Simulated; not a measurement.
# BaTiO3: field gradients as cell or settings change

Aim: follow the field gradients at the nuclei of BaTiO3 through further changes. The cell is a COD entry. Planned: ions relaxed at fixed cell; functional r2SCAN at the relaxed positions; a check of ecutwfc; z stretched by -3 %, ions relaxed.

Method: DFT, PBE, plane-wave PAW, default files, scalar-relativistic, frozen cores, as far as a step names no other.

**1. The system as given**

Symmetry: R3m, No. 160, trigonal system. Conventional cell: a = 5.655 Å, b = 5.655 Å, c = 6.953 Å, α = 90.00°, β = 90.00°, γ = 120.00°. Ba (site symmetry 3m) has 12 O at 2.79 to 2.88 Å as nearest neighbours. Ti (site symmetry 3m) has 6 O at 1.88 to 2.14 Å as nearest neighbours. O (site symmetry m) has 2 Ti at 1.88 to 2.14 Å as nearest neighbours.

Structure file:

```xyz
5
Lattice="2.8277 1.6326 2.3177 -2.8277 1.6326 2.3177 0.0000 -3.2651 2.3177" Properties=species:S:1:pos:R:3 pbc="T T T"
Ba    0.0000    0.0000    0.0000
Ti    0.0000    0.0000    3.3793
O     0.0000    1.5996    2.3995
O    -1.3853   -0.7998    2.3995
O     1.3853   -0.7998    2.3995
```

The earlier run gave: gap on the mesh 2.41 eV, largest force 0.181 eV/Å, pressure 5.0 GPa.

Like atoms gathered into sites:

```tsv
site	atoms	first shell	V_zz (10²¹ V/m²)	η	C_Q (MHz)
Ba	1	12 O at 2.79–2.88 Å	0.33	0.00	1.89 (¹³⁷Ba)
Ti	2	6 O at 1.88–2.14 Å	1.11	0.00	6.63 (⁴⁹Ti)
O	3, 4, 5	2 Ti at 1.88–2.14 Å, angle 173°; also 4 Ba at 2.79–2.88 Å	2.21	0.04	-1.36 (¹⁷O)
```

V_zz is the principal component of the electric field gradient with the largest magnitude, η = (V_xx − V_yy)/V_zz and C_Q = eQV_zz/h. Quadrupole moments are those of Pyykkö's year-2017 table.

**2. Ions relaxed at fixed cell**

Contents of input.yaml:

```yaml
crystal:
  lattice:
    - [2.8276671207, 1.6325543733, 2.3177320127]
    - [-2.8276671207, 1.6325543733, 2.3177320127]
    - [0.0, -3.2651087466, 2.3177320127]
  atoms:
    - { symbol: Ba, position: [0.0, 0.0, 0.0] }
    - { symbol: Ti, position: [0.486, 0.486, 0.486] }
    - { symbol: O, position: [0.5084, 0.5084, 0.0185] }
    - { symbol: O, position: [0.0185, 0.5084, 0.5084] }
    - { symbol: O, position: [0.5084, 0.0185, 0.5084] }
kpoints:
  mp_grid: { grid: [8, 8, 8] }
scf:
  occupations: { method: fermi_dirac, width: 0.02 }
hamiltonian:
  xc: pbe
  pseudopotentials: { kind: paw, frozen_core: stored }
output:
  forces: true
  stress: true
  populations: true
  efg: { quadrupole_moments_barn: { Ba: 0.236, Ti: 0.247, O: -0.02558 } }
  write_density: true
  write_potential: true
  elf: true
  volumetric_format: npy
relax:
  f_tol: 0.02
  max_steps: 60
```

On the command line:

```sh
dft run input.yaml --threads 1 --pin off --max-ram 3072MiB --backend cpu --events-out ev --progress --plain --runs-dir out
```

Log:

```text
Warning: output.stress: scf.convergence.dr2_threshold = 1e-7 eV (the SCF's general default) is looser than the 5e-10 eV advised for a printed stress (1e-10 eV for each atom of the cell: 5). What an SCF threshold leaves in a stress goes as its square root, and in the free energy as the threshold itself, and one threshold admits the most on a small cell: of the crystals measured, under no hybrid functional and no lock of the moments, on runs that ended without the residual-converged pass, on stresses that held no estimate of that error, the worst erred by over 100 MPa in a component at 1e-7 eV an atom and by under 5 at 1e-10. Every solve of this run answers to scf.convergence.dr2_threshold, and the tensor of one is reported: a single SCF on the reported geometry and on this run's grids (its basis.xc_grid and basis.ecutrho_ratio typed), with scf.convergence.dr2_threshold at 5e-10 eV or tighter, prints it and tightens no other solve. Else set scf.convergence.dr2_threshold to 5e-10 eV or tighter. The threshold is an SCF's pass mark: one that does not reach it within its budget of iterations ends unconverged, or closes short of it on a stop that the run arms, and scf.convergence.dr2_threshold's page says what that costs each kind of run
Warning: RAYON_NUM_THREADS=1 ignored (pool sized by the plan → 1); use --threads N
Ba: output.efg is read without spin–orbit coupling, which moves field gradients at and beside such atoms by some per cent and up to a factor of two; PAW files take it under magnetization.noncollinear and magnetization.spin_orbit
Engine: dft, x86_64-unknown-linux-gnu
Pseudopotentials: kind: paw
Pseudopotential: Ba, paw, valence charge 10, recommended cutoff 420 eV (normal), Ba.paw
Pseudopotential: Ti, paw, valence charge 12, recommended cutoff 420 eV (normal), Ti.paw
Pseudopotential: O, paw, valence charge 6, recommended cutoff 420 eV (normal), O.paw
Functional definition: PBE
  parameter kappa = 0.804
  parameter beta = 0.06672455060314922
  exchange = pbe_x(kappa = kappa, mu = beta*pi^2/3)
  correlation = pbe_c(beta = beta)
Crystal: 5 atoms, lattice volume = 64.196 Å³
Basis set: ecut = 420 eV, 1237 PW (Γ), exchange–correlation on 54×54×54 points (8 copies of the dense FFT grid, shifted against one another)
Bands: 25, of which v1, the nominal top of the filled ones, is band 20 counted from 1 (19 counted from 0)
Symmetry: 6 space group operations
Space group: R3m (ITA 160), of the structure as read, at distance tolerance 4.0e-5 Å
k-points: 65 of 512 (time reversal used)
Non-local potential: Ba, projectors of the file, l = 0: 3, l = 1: 2, l = 2: 2, l = 3: 2
Non-local potential: Ti, projectors of the file, l = 0: 3, l = 1: 2, l = 2: 3, l = 3: 1
Non-local potential: O, projectors of the file, l = 0: 2, l = 1: 2, l = 2: 1
PAW form: soft (Blöchl's): semilocal exchange-correlation on the pseudo side does not see the compensation charge
PAW one-centre angular grid: Ba, 194 points (default); XC on 64 Gauss nodes
PAW one-centre angular grid: Ti, 590 points (default); XC on 64 Gauss nodes
PAW one-centre angular grid: O, 110 points (default); XC on 64 Gauss nodes
Initial density: superposition of atomic densities (neutral atoms: chi_scale 0, normalization atom), corrected by the library's trained network
Initial wavefunctions: pseudopotential atomic-orbital guess
Functional: x = pbe(κ = 0.804, μ = 0.2195149727645171), c = pbe(β = 0.06672455060314922)
SCF iter   1: F=—  HF=-10159.591801 eV  |F-HF|=—  |Δ(HF+E_count)|=         —  Δρ=1.54e-3  dr2=9.00e-4  ethr=1.77e-3  ⟨swp⟩=6.3  Hψ=8239  notcnv=0
preconditioner: auto → Resta (q_TF=auto, 2.521 Å⁻¹)  ε∞=5.7  [insulator: Δε(μ)=2.390 eV  Ē_g=12.137 eV  σ=0.020 eV  W_gap=1.00  n_scr=18 (ndim 8)  ℏωp=26.2 eV  f_vac=0.000  D(μ)=0.00/eV (n_scr^D=0)  ε∞_Penn≈5.7]
SCF iter   2: F=—  HF=-10159.591537 eV  |F-HF|=—  |Δ(HF+E_count)|=   2.64e-4  Δρ=7.83e-4  dr2=2.50e-4  ethr=2.25e-6  ⟨swp⟩=2.0  Hψ=3565  notcnv=0  defer=18
SCF iter   3: F=—  HF=-10159.591707 eV  |F-HF|=—  |Δ(HF+E_count)|=   1.70e-4  Δρ=1.06e-4  dr2=1.19e-5  ethr=6.24e-7  ⟨swp⟩=2.7  Hψ=2335  notcnv=0  defer=21
iter 4 did not close the SCF: its close was put off for the readings that it lacked (scf_convergence_deferred on its scf_iter line)
SCF iter   4: F=-10159.591704 eV  HF=-10159.591705 eV  |F-HF|=8.92e-7  |Δ(HF+E_count)|=   2.04e-6  Δρ=4.43e-5  dr2=1.62e-6  ethr=2.97e-8  ⟨swp⟩=2.3  Hψ=2720  notcnv=0  defer=21
iter 5 did not close the SCF: its close was put off for the readings that it lacked (scf_convergence_deferred on its scf_iter line)
SCF iter   5: F=-10159.591705 eV  HF=-10159.591705 eV  |F-HF|=5.26e-10  |Δ(HF+E_count)|=   4.48e-8  Δρ=1.24e-5  dr2=6.17e-8  ethr=4.06e-9  ⟨swp⟩=2.6  Hψ=2690  notcnv=0  defer=21
SCF iter   6: F=-10159.591705 eV  HF=-10159.591705 eV  |F-HF|=7.33e-10  |Δ(HF+E_count)|=   2.39e-8  Δρ=2.02e-6  dr2=1.55e-9  ethr=1.54e-10  ⟨swp⟩=6.6  Hψ=10725  notcnv=0
SCF 1 converged in 6 iterations: F = -10159.591705 eV  dr2 = 1.55e-9
relax step   1: F+E_penalty+E_count = -10159.59170481 eV  Δ(F+E_penalty+E_count) = +0.000e0 eV  max|allowed force component| = 1.804e-1 eV/Å  Δτ_max = 0.0000 Å  (6 SCF iters, dr2 threshold 1.00e-5 eV, accepted)
Initial density: handed on by an earlier stage of this run
Initial wavefunctions: those handed on with the density
iter 1 solved again at ethr=1.21e-5 eV; its pass at ethr=3.10e-3 eV (dr2=4.82e-3 eV) is discarded
SCF iter   1: F=—  HF=-10159.595918 eV  |F-HF|=—  |Δ(HF+E_count)|=         —  Δρ=1.90e-3  dr2=5.16e-3  ethr=1.21e-5  ⟨swp⟩=2.0  Hψ=6047  notcnv=0  defer=65
preconditioner: auto → Resta (q_TF=auto, 2.521 Å⁻¹)  ε∞=5.7  [insulator: Δε(μ)=2.424 eV  Ē_g=12.146 eV  σ=0.020 eV  W_gap=1.00  n_scr=18 (ndim 8)  ℏωp=26.2 eV  f_vac=0.000  D(μ)=0.00/eV (n_scr^D=0)  ε∞_Penn≈5.7]
SCF iter   2: F=—  HF=-10159.594783 eV  |F-HF|=—  |Δ(HF+E_count)|=   1.13e-3  Δρ=1.14e-3  dr2=1.90e-3  ethr=1.21e-5  ⟨swp⟩=1.2  Hψ=1574  notcnv=0  defer=65
SCF iter   3: F=—  HF=-10159.593540 eV  |F-HF|=—  |Δ(HF+E_count)|=   1.24e-3  Δρ=1.90e-4  dr2=1.58e-5  ethr=4.75e-6  ⟨swp⟩=2.0  Hψ=2380  notcnv=0  defer=65
iter 4 did not close the SCF: its close was put off for the readings that it lacked (scf_convergence_deferred on its scf_iter line)
SCF iter   4: F=-10159.593550 eV  HF=-10159.593551 eV  |F-HF|=5.40e-7  |Δ(HF+E_count)|=   1.12e-5  Δρ=6.05e-5  dr2=1.72e-6  ethr=3.95e-8  ⟨swp⟩=2.0  Hψ=2677  notcnv=0  defer=65
iter 5 did not close the SCF: its close was put off for the readings that it lacked (scf_convergence_deferred on its scf_iter line)
SCF iter   5: F=-10159.593551 eV  HF=-10159.593551 eV  |F-HF|=2.99e-8  |Δ(HF+E_count)|=   1.21e-7  Δρ=1.38e-5  dr2=8.31e-8  ethr=4.30e-9  ⟨swp⟩=2.0  Hψ=2704  notcnv=0  defer=65
SCF iter   6: F=-10159.593551 eV  HF=-10159.593551 eV  |F-HF|=5.02e-9  |Δ(HF+E_count)|=   6.36e-8  Δρ=2.94e-6  dr2=4.19e-9  ethr=2.08e-10  ⟨swp⟩=6.8  Hψ=10584  notcnv=0
SCF 2 converged in 6 iterations: F = -10159.593551 eV  dr2 = 4.19e-9
relax step   2: F+E_penalty+E_count = -10159.59355117 eV  Δ(F+E_penalty+E_count) = -1.846e-3 eV  max|allowed force component| = 1.470e-1 eV/Å  Δτ_max = 0.0348 Å  (6 SCF iters, dr2 threshold 2.03e-6 eV, accepted)
SCF iter   1: F=—  HF=-10159.595882 eV  |F-HF|=—  |Δ(HF+E_count)|=         —  Δρ=1.87e-3  dr2=3.59e-3  ethr=6.66e-5  ⟨swp⟩=4.1  Hψ=4689  notcnv=0  defer=65
preconditioner: auto → Resta (q_TF=auto, 2.521 Å⁻¹)  ε∞=5.7  [insulator: Δε(μ)=2.421 eV  Ē_g=12.126 eV  σ=0.020 eV  W_gap=1.00  n_scr=18 (ndim 8)  ℏωp=26.2 eV  f_vac=0.000  D(μ)=0.00/eV (n_scr^D=0)  ε∞_Penn≈5.7]
SCF iter   2: F=—  HF=-10159.595037 eV  |F-HF|=—  |Δ(HF+E_count)|=   8.45e-4  Δρ=1.01e-3  dr2=1.14e-3  ethr=8.97e-6  ⟨swp⟩=1.1  Hψ=2149  notcnv=0  defer=65
SCF iter   3: F=—  HF=-10159.594135 eV  |F-HF|=—  |Δ(HF+E_count)|=   9.01e-4  Δρ=1.60e-4  dr2=1.76e-5  ethr=2.86e-6  ⟨swp⟩=2.0  Hψ=2336  notcnv=0  defer=65
iter 4 did not close the SCF: its close was put off for the readings that it lacked (scf_convergence_deferred on its scf_iter line)
SCF iter   4: F=-10159.594138 eV  HF=-10159.594138 eV  |F-HF|=2.55e-7  |Δ(HF+E_count)|=   2.30e-6  Δρ=5.07e-5  dr2=1.19e-6  ethr=4.39e-8  ⟨swp⟩=2.3  Hψ=2678  notcnv=0  defer=65
iter 5 did not close the SCF: its close was put off for the readings that it lacked (scf_convergence_deferred on its scf_iter line)
SCF iter   5: F=-10159.594138 eV  HF=-10159.594138 eV  |F-HF|=6.84e-9  |Δ(HF+E_count)|=   5.51e-7  Δρ=1.40e-5  dr2=8.18e-8  ethr=2.96e-9  ⟨swp⟩=2.1  Hψ=2760  notcnv=0  defer=65
SCF iter   6: F=-10159.594138 eV  HF=-10159.594138 eV  |F-HF|=3.30e-9  |Δ(HF+E_count)|=   3.73e-8  Δρ=3.73e-6  dr2=5.52e-9  ethr=2.05e-10  ⟨swp⟩=6.8  Hψ=10820  notcnv=0
SCF 3 converged in 6 iterations: F = -10159.594138 eV  dr2 = 5.52e-9
relax step   3: F+E_penalty+E_count = -10159.59413817 eV  Δ(F+E_penalty+E_count) = -5.870e-4 eV  max|allowed force component| = 1.222e-1 eV/Å  Δτ_max = 0.0261 Å  (6 SCF iters, dr2 threshold 1.35e-6 eV, accepted)
[... 11 lines left out ...]
relax step   4: F+E_penalty+E_count = -10159.59533844 eV  Δ(F+E_penalty+E_count) = -1.200e-3 eV  max|allowed force component| = 4.831e-2 eV/Å  Δτ_max = 0.0069 Å  (6 SCF iters, dr2 threshold 9.90e-6 eV, accepted)
[... 9 lines left out ...]
relax step   5: F+E_penalty+E_count = -10159.59404710 eV  Δ(F+E_penalty+E_count) = +1.291e-3 eV  max|allowed force component| = 1.162e-1 eV/Å  Δτ_max = 0.0194 Å  (6 SCF iters, rejected (line search))
SCF iter   1: F=—  HF=-10159.596748 eV  |F-HF|=—  |Δ(HF+E_count)|=         —  Δρ=2.00e-3  dr2=2.58e-3  ethr=6.75e-5  ⟨swp⟩=3.0  Hψ=3813  notcnv=0  defer=65
preconditioner: auto → Resta (q_TF=auto, 2.521 Å⁻¹)  ε∞=5.7  [insulator: Δε(μ)=2.339 eV  Ē_g=12.082 eV  σ=0.020 eV  W_gap=1.00  n_scr=18 (ndim 8)  ℏωp=26.2 eV  f_vac=0.000  D(μ)=0.00/eV (n_scr^D=0)  ε∞_Penn≈5.7]
SCF iter   2: F=—  HF=-10159.596312 eV  |F-HF|=—  |Δ(HF+E_count)|=   4.35e-4  Δρ=1.09e-3  dr2=8.27e-4  ethr=6.44e-6  ⟨swp⟩=2.0  Hψ=2403  notcnv=0  defer=65
SCF iter   3: F=—  HF=-10159.596135 eV  |F-HF|=—  |Δ(HF+E_count)|=   1.78e-4  Δρ=1.17e-4  dr2=7.63e-6  ethr=2.07e-6  ⟨swp⟩=2.0  Hψ=2261  notcnv=0  defer=65
SCF iter   4: F=—  HF=-10159.595528 eV  |F-HF|=—  |Δ(HF+E_count)|=   6.07e-4  Δρ=5.39e-5  dr2=1.37e-6  ethr=1.91e-8  ⟨swp⟩=2.0  Hψ=2864  notcnv=0  defer=65
iter 5 did not close the SCF: its close was put off for the readings that it lacked (scf_convergence_deferred on its scf_iter line)
SCF iter   5: F=-10159.595528 eV  HF=-10159.595528 eV  |F-HF|=1.96e-9  |Δ(HF+E_count)|=   1.73e-7  Δρ=9.84e-6  dr2=5.55e-8  ethr=3.42e-9  ⟨swp⟩=2.6  Hψ=2833  notcnv=0  defer=65
SCF iter   6: F=-10159.595528 eV  HF=-10159.595528 eV  |F-HF|=3.98e-10  |Δ(HF+E_count)|=   1.81e-8  Δρ=2.11e-6  dr2=2.61e-9  ethr=1.39e-10  ⟨swp⟩=6.8  Hψ=10474  notcnv=0
SCF 6 converged in 6 iterations: F = -10159.595528 eV  dr2 = 2.61e-9
relax step   6: F+E_penalty+E_count = -10159.59552789 eV  Δ(F+E_penalty+E_count) = -1.894e-4 eV  max|allowed force component| = 8.409e-3 eV/Å  Δτ_max = 0.0058 Å  (6 SCF iters, accepted)
NSCF: frozen V_eff on 65 k-points
the band table was solved once a step of the walk had ended and its energy, with any forces and stress, was formed, with the checks that follow a solve (8074 applications of the Hamiltonian). They found nothing against the state; the energy, forces and stress were not computed again (output.eigenvalues in the input reference)
SCF converged after 6 iterations
Free energy (F): -10159.595528 eV
Harris-Foulkes:  -10159.595528 eV  (|F-HF|=3.98e-10)
Internal energy: -10159.595528 eV  (E = F + TS)
E sigma→0 (E₀):  -10159.595528 eV
Fermi energy:    11.428468 eV
--- Per-component energies (eV) ---
  E_band       = -139.794597
  E_kinetic    = 971.695612
  E_local      = -2114.691163  (includes V_loc(G=0)·N_el)
  E_nonlocal   = 203.899490
  E_hartree    = 827.727718
  E_xc         = -491.821164
  E_vxc        = -546.606826  (∫ρ·V_xc dr)
  E_paw        = -6744.955887  (= ΣΔE_a)
  E_vpaw       = -309.554219  (= ΣTr[D̂ρ^β])
  E_aug_tail   = 0.007348  (compensation charges beyond the density's cutoff)
  E_ewald      = -2811.457482
  E_smearing   = -0.000000  (= −TS)
  E_closure    = 0.000000  (closes the sum)
  Σ components = -10159.595528   (vs F -10159.595528, Δ=0.00e0)
--- Forces (eV/Å), atoms counted from 1 ---
  atom   1  Ba    -0.00000000    -0.00000000     0.00043473
  atom   2  Ti     0.00000000    -0.00000000    -0.00840597
  atom   3  O      0.00000000    -0.00214296     0.00266208
  atom   4  O      0.00185585     0.00107148     0.00266208
  atom   5  O     -0.00185585     0.00107148     0.00266208
  max |Σ_I F_I| component: 1.50e-5 eV/Å
--- Stress (GPa, compression-positive) ---
        4.525032       0.000000       0.000000
        0.000000       4.525032      -0.000000
        0.000000      -0.000000       4.533039
  P = ⅓ Tr σ = 4.5277 GPa (45.277 kbar)
--- PAW observables at the nuclei: V_zz in 10²¹ V/m², potentials from the cell's mean, atoms counted from 1 ---
  atom   1  Ba V_zz =    +0.291729   η = 0.0000   by run symmetry: allowed   C_q = +1.6647 MHz
            electrostatic potential = -9627.902596 V   contact ρ = none
  atom   2  Ti V_zz =    +1.114174   η = 0.0000   by run symmetry: allowed   C_q = +6.6543 MHz
            electrostatic potential = -2530.395353 V   contact ρ = none
  atom   3  O  V_zz =    +2.289887   η = 0.0146   by run symmetry: allowed   C_q = -1.4163 MHz
            electrostatic potential = -628.068211 V   contact ρ = none
  atom   4  O  V_zz =    +2.289887   η = 0.0146   by run symmetry: allowed   C_q = -1.4163 MHz
            electrostatic potential = -628.068211 V   contact ρ = none
  atom   5  O  V_zz =    +2.289887   η = 0.0146   by run symmetry: allowed   C_q = -1.4163 MHz
            electrostatic potential = -628.068211 V   contact ρ = none
--- Band table (eV; the first three rows and the last of 65) ---
  k-point 0: bands = ["-46.0051", "-22.2681", "-22.2681", "-22.2643", "-14.3811", "-6.5437", "-5.8805", "-5.8805", "0.4290", "0.4290", "0.4292", "8.0516", "8.0516", "8.0522", "8.9403", "8.9403", "9.1532", "9.7809", "9.9033", "9.9033", "12.6046", "12.6046", "12.7513", "14.7193", "14.7193"]
  k-point 1: bands = ["-46.0050", "-22.2750", "-22.2678", "-22.2649", "-14.3638", "-6.5519", "-5.8756", "-5.8703", "0.4520", "0.4530", "0.4899", "7.7836", "8.0077", "8.0163", "8.7758", "8.7915", "9.0538", "9.5087", "9.8285", "9.8649", "12.6342", "12.8479", "12.8671", "14.7175", "15.1121"]
  k-point 2: bands = ["-46.0047", "-22.2933", "-22.2671", "-22.2643", "-14.3214", "-6.6175", "-5.8639", "-5.7915", "0.5090", "0.5121", "0.6350", "7.1760", "7.8629", "7.8799", "8.5001", "8.5232", "8.8107", "9.0575", "9.6286", "9.6645", "12.6916", "13.3060", "13.3907", "14.7120", "15.7893"]
  k-point 64: bands = ["-46.0025", "-22.3143", "-22.3143", "-22.3102", "-14.1162", "-5.6708", "-5.6575", "-5.6575", "-0.2868", "-0.2868", "-0.2762", "5.9195", "6.5975", "6.5975", "7.9242", "7.9242", "7.9655", "10.2219", "10.2219", "10.2399", "14.5816", "14.7155", "14.7155", "16.9584", "16.9584"]
--- Relaxed structure (6 steps of the walk, 5 accepted, 0 SCFs on fresh bases) ---
  F+E_penalty+E_count = -10159.59552789 eV   max|allowed force component| = 8.409e-3 eV/Å
  atoms:
    - { symbol: Ba, position: [-0.0019542700042494542, -0.0019542700042494542, -0.0019542700042494542] }
    - { symbol: Ti, position: [0.48636453929223633, 0.48636453929223633, 0.48636453929223633] }
    - { symbol: O, position: [0.5100995850009014, 0.5100995850009014, 0.0166905607102108] }
    - { symbol: O, position: [0.016690560710210744, 0.5100995850009012, 0.5100995850009012] }
    - { symbol: O, position: [0.5100995850009012, 0.016690560710210744, 0.5100995850009012] }
--- Löwdin populations: 5 sites ---
  site symbol       q [e]
     0     Ba      8.2261
     1     Ti     10.8087
     2      O      6.8701
     3      O      6.8701
     4      O      6.8701
  spilling = 0.008876 (of n_electrons = 40.000000)
```

Wall time 2.1 min (1 thread of Intel Xeon at 2.50GHz (Skylake/Cascade Lake), shared host); peak memory 0.47 GiB.

Relaxation path:

```csv
step,energy change (eV),largest force component (eV/Å)
1,0.0000,0.180
2,-0.0018,0.147
3,-0.0024,0.122
4,-0.0036,0.048
5 (rejected),-0.0023,0.116
6,-0.0038,0.008
```

Atom 1 (Ba) moved farthest, 0.014 Å; the mean move was 0.010 Å.

State: gap on the mesh 2.36 eV, largest force 0.008 eV/Å, pressure 4.5 GPa.

What changed since step 1 (V_zz in 10²¹ V/m²):

```csv
site,atoms,"V_zz, step 1","V_zz, step 2","η, step 1","η, step 2"
Ba,1,0.33,0.29,0.00,0.00
Ti,2,1.11,1.11,0.00,0.00
O,"3, 4, 5",2.21,2.29,0.04,0.01
```

Like atoms gathered into sites:

```tsv
site	atoms	first shell	V_zz (10²¹ V/m²)	η	C_Q (MHz)
Ba	1	12 O at 2.77–2.90 Å	0.29	0.00	1.66 (¹³⁷Ba)
Ti	2	6 O at 1.88–2.13 Å	1.11	0.00	6.65 (⁴⁹Ti)
O	3, 4, 5	2 Ti at 1.88–2.13 Å, angle 172°; also 4 Ba at 2.77–2.90 Å	2.29	0.01	-1.42 (¹⁷O)
```

Direction of the V_zz axis (Cartesian unit vector):

```csv
site,atom,x,y,z
Ba,1,0.00,0.00,1.00
Ti,2,0.00,0.00,1.00
O,3,0.00,0.79,-0.61
```

The sizes of the gradients above 0.15 moved by 4 % in the median, 12 % at the site that moves most (small gradients counted from 0.15; Ba, 0.33 to 0.29). With rigid cores the core electrons don't respond to the crystal's field.

The maps below are laid out on this run's own conventional cell (a, b, c = 5.655, 5.655, 6.953 Å).

Density in a lattice plane of the grid's cell (edges 5.66 and 6.95 Å, at 0.000 of the third edge), which holds Ba and Ti and O.

Ten even steps from ' ' (0.04 e/Å³) to '@' (10.00 e/Å³):
```
  ....          ..::--::..          ....
......                              ....
                                        
                                        
                                        
                                        
                                        
..                                      
**==..                              ..==
@@%%--                              --%%
@@##--                              --##
--::                                  ::
                                        
                                        
                                        
                                        
                                        
....              ......              ..
  ....          ..==**==..          ....
    ....        ::++##++::        ....  
```
Columns run along the first of these edges and rows up along the second, over one cell in 20 and 20 even steps from the bottom left corner. Atoms in the plane (fractional): Ba at (0.00, 1.00), Ti at (0.00, 0.49), O at (0.50, 0.01).

ELF in the same plane.

Ten even steps from ' ' (0.00) to '@' (0.87):
```
..==@@@@##....**@@@@%%@@@@**....##@@@@==
%%@@@@%%--    --**%%%%%%**--    --%%@@@@
@@%%**--        ..--==--..        --**%%
::::......--::..          ..::--......::
    ..--**##**==..      ..==**##**--..  
    ::++%%%%%%++::      ::++%%%%%%++::  
    ..==##%%##++..      ..++##%%##==..  
==--....==**++--..      ..--++**==....--
**##**..........          ..........**##
  --##--  ..                  ..  --##--
::++**::::====::          ::====::::**++
##++--::**####==..      ..==####**::--++
......++%%%%%%++..      ..++%%%%%%++....
    ::++##%%##==..      ..==##%%##++::  
    ..--++++==::          ::==++++--..  
::....  ......    ......    ......  ....
%%%%**--      ..==**##**==..      --**%%
@@@@@@%%--  ..++%%@@@@@@%%++..  --%%@@@@
..==@@@@##..::##@@%%**%%@@##::..##@@@@==
    ##@@%%..::##@@**--**@@##::..%%@@##  
```
Columns run along the first of these edges and rows up along the second, over one cell in 20 and 20 even steps from the bottom left corner. Atoms in the plane (fractional): Ba at (0.00, 1.00), Ti at (0.00, 0.49), O at (0.50, 0.01).

Both are smooth fields of the valence electrons: close to the nuclei they are not physical.

Outside the cores ELF peaks at 0.84 in the shell around O, 0.6 Å from O; 0.83 beside O, off the lines to its neighbours, 0.7 Å from O.

(Part 1 of 3 ends here.)
